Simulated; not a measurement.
**C2H3NSe: trial inputs and their diagnosis**

Aim: try 3 inputs for C2H3NSe as typed, read how each ends, and find what has to change.

Method: the settings change from run to run; program: unnamed code, Gaussian basis.

## 1. The molecule

The structure was relaxed beforehand with PBE0-D4 in a triple-zeta def2 set.

SMILES `N#CC[SeH]`, 7 atoms, charge 0, spin multiplicity 1.

Atoms are counted from 1 here; the program's logs count them from 0.

Bond lengths: N1–C2 1.150 Å, C2–C3 1.444 Å, C3–Se4 1.971 Å, C3–H5 1.089 Å, C3–H6 1.089 Å, Se4–H7 1.469 Å. Angles: N1–C2–C3 179.5°, C2–C3–Se4 109.0°, C2–C3–H5 109.7°, C2–C3–H6 109.7°, Se4–C3–H5 109.3°, Se4–C3–H6 109.3°, H5–C3–H6 109.9°, C3–Se4–H7 93.0°.

## 2. Try 1

Contents of in.yaml:

```yaml
crystal:
  periodic: [true, true, true]
  atoms:
    - {symbol: N, position_ang: [-0.601483, -1.650497, 1.838912]}
    - {symbol: C, position_ang: [-0.240382, -0.885225, 1.096858]}
    - {symbol: C, position_ang: [0.381556, 0.084561, 0.085086]}
    - {symbol: Se, position_ang: [-1.003785, 0.303330, -1.337839]}
    - {symbol: H, position_ang: [1.323831, -0.226885, -0.295173]}
    - {symbol: H, position_ang: [0.452770, 1.098431, 0.569393]}
    - {symbol: H, position_ang: [-0.146676, 1.220321, -2.075259]}
basis:
  gaussian: {orbitals: "6-31G*"}
total_charge: -1
magnetization: {spin_polarized: true, initial_magnetization: 1}
hamiltonian: {xc: {name: PBE-QIDH}}
```

Started as:

```bash
dft run in.yaml --threads 2 --pin off --events-out ev --progress --plain --max-ram 4352MiB
```

What it wrote:

```text
Error: YAML parse error: error: line 2 column 3: crystal: missing field `lattice` (a structure is typed as `lattice` and `atoms`, a molecule's as `atoms` in Å alone, or read from a run's directory, `checkpoint`)
 --> <input>:2:3
  |
1 | crystal:
2 |   periodic: [true, true, true]
  |   ^ crystal: missing field `lattice` (a structure is typed as `lattice` and `atoms`, a molecule's as `atoms` in Å alone, or read from a run's directory, `checkpoint`)
3 |   atoms:
4 |     - {symbol: N, position_ang: [-0.601483, -1.650497, 1.838912]}
  |
```

It took 0.05 s on 2 threads of Arm Neoverse V2, shared host.

**Diagnosis.** The program refused the input. The molecule is marked periodic without a cell. It also asks for charge -1 and multiplicity 2, another species or state than the molecule above. Its coordinates are also moved off the relaxed structure. Fix: set periodic to false, or give a lattice, and set charge and spin to those of the species named.

## 3. Try 2

Contents of in.yaml:

```yaml
crystal:
  periodic: [false, false, false]
  atoms:
    - {symbol: N, position_ang: [-0.637134, -1.626645, 1.825170]}
    - {symbol: C, position_ang: [0.607307, 0.141145, 0.427094]}
    - {symbol: C, position_ang: [0.307307, 0.091145, 0.127094]}
    - {symbol: Se, position_ang: [-0.964519, 0.271595, -1.367191]}
    - {symbol: H, position_ang: [1.265564, -0.257783, -0.256135]}
    - {symbol: H, position_ang: [0.432296, 1.058647, 0.612058]}
    - {symbol: H, position_ang: [-0.128327, 1.259420, -2.062641]}
basis:
  gaussian: {orbitals: cc-pVDZ}
hamiltonian: {xc: {name: PBE0}, dispersion: d3bj}
```

The command is unchanged.

What it wrote (excerpt; [...] marks lines left out):

```text
Functional definition: PBE0
  name "PBE0"
  cite "Adamo & Barone, J. Chem. Phys. 110, 6158 (1999) doi:10.1063/1.478522"
  cite "Perdew, Burke & Ernzerhof, Phys. Rev. Lett. 77, 3865 (1996) doi:10.1103/PhysRevLett.77.3865"
  parent pbe
[...]
857 factors; integrals over basis functions are off by at most 7.2e-4 eV
[...]
a density is far from that of the atoms, so the factors are made again for it
934 factors; integrals over basis functions are off by at most 8.1e-4 eV
mean field -68719.31645504 eV, -2525.3883000970 hartree, gradient 4.0e-6 eV, S^2 0.000000; 0 other end points of the search recorded, 0 dependent functions left out
reference -68719.31647484 eV, -2525.3883008247 hartree; 28, 28 occupied and 56, 56 virtual orbitals, 934 factors
Total energy: -68719.44165761 eV, -2525.3929012067 hartree
```

Run time: 7 s. Hardware: 2 threads of Arm Neoverse V2, shared host.

Diagnosis: The run converged, but a converged run isn't a right one. One atom was put on top of another. The shortest distance is 0.43 Å (C2–C3), against 1.09 Å in the relaxed molecule. Its energy is no property of the relaxed molecule. To mend it, restore the atom's position.

## 4. Try 3

Contents of in.yaml:

```yaml
crystal:
  periodic: [false, false, false]
  atoms:
    - {symbol: N, position_ang: [-0.674323, -1.631569, 1.797608]}
    - {symbol: C, position_ang: [-0.234109, -0.863977, 1.093988]}
    - {symbol: C, position_ang: [0.288640, 0.073372, 0.092015]}
    - {symbol: Se, position_ang: [-0.976818, 0.227298, -1.379523]}
    - {symbol: H, position_ang: [1.270642, -0.232166, -0.220222]}
    - {symbol: H, position_ang: [0.435209, 1.051107, 0.601491]}
    - {symbol: H, position_ang: [-0.193906, 1.273428, -2.035261]}
basis:
  gaussian: {orbitals: def2-TZVPD}
hamiltonian: {xc: {name: B3LYP5}}
outputs: {forces: true}
```

Same command.

What it wrote:

```text
Error: YAML parse error: error: line 14 column 1: unknown field `outputs`, expected one of crystal, accuracy, basis, kpoints, hamiltonian, magnetization, projection, total_charge, correlation, batch, efield, external_charges, scf, relax, neb, saddle, md, ramp, phonons, dielectric, real_time, elastic, magnetic_configurations, gw, evaluate, workflow, output, checkpoint, execution
  --> <input>:14:1
   |
12 |   gaussian: {orbitals: def2-TZVPD}
13 | hamiltonian: {xc: {name: B3LYP5}}
14 | outputs: {forces: true}
   | ^ unknown field `outputs`, expected one of crystal, accuracy, basis, kpoints, hamiltonian, magnetization, projection, total_charge, correlation, batch, efield, external_charges, scf, relax, neb, saddle, md, ramp, phonons, dielectric, real_time, elastic, magnetic_configurations, gw, evaluate, workflow, output, checkpoint, execution
```

Wall time 0.05 s (2 threads of Arm Neoverse V2, shared host).

Diagnosis: The program refused the input. The input holds a key that doesn't belong there. Its coordinates are also moved off the relaxed structure. Cure: remove the key, or spell it as the input reference has it.

## 5. How the tries ended

```csv
try,level,ended,cause,time
1,PBE-QIDH/6-31G*,refused,the molecule is marked periodic without a cell,0.05 s
2,PBE0/cc-pVDZ,converged,one atom was put on top of another,7 s
3,B3LYP5/def2-TZVPD,refused,the input holds a key that doesn't belong there,0.05 s
```

**Reading.** 2 refused, 1 converged. A refusal costs next to no computing time. The dangerous case is the input that converges on a wrong geometry, charge, spin, basis or grid: often only a look at the input shows it.
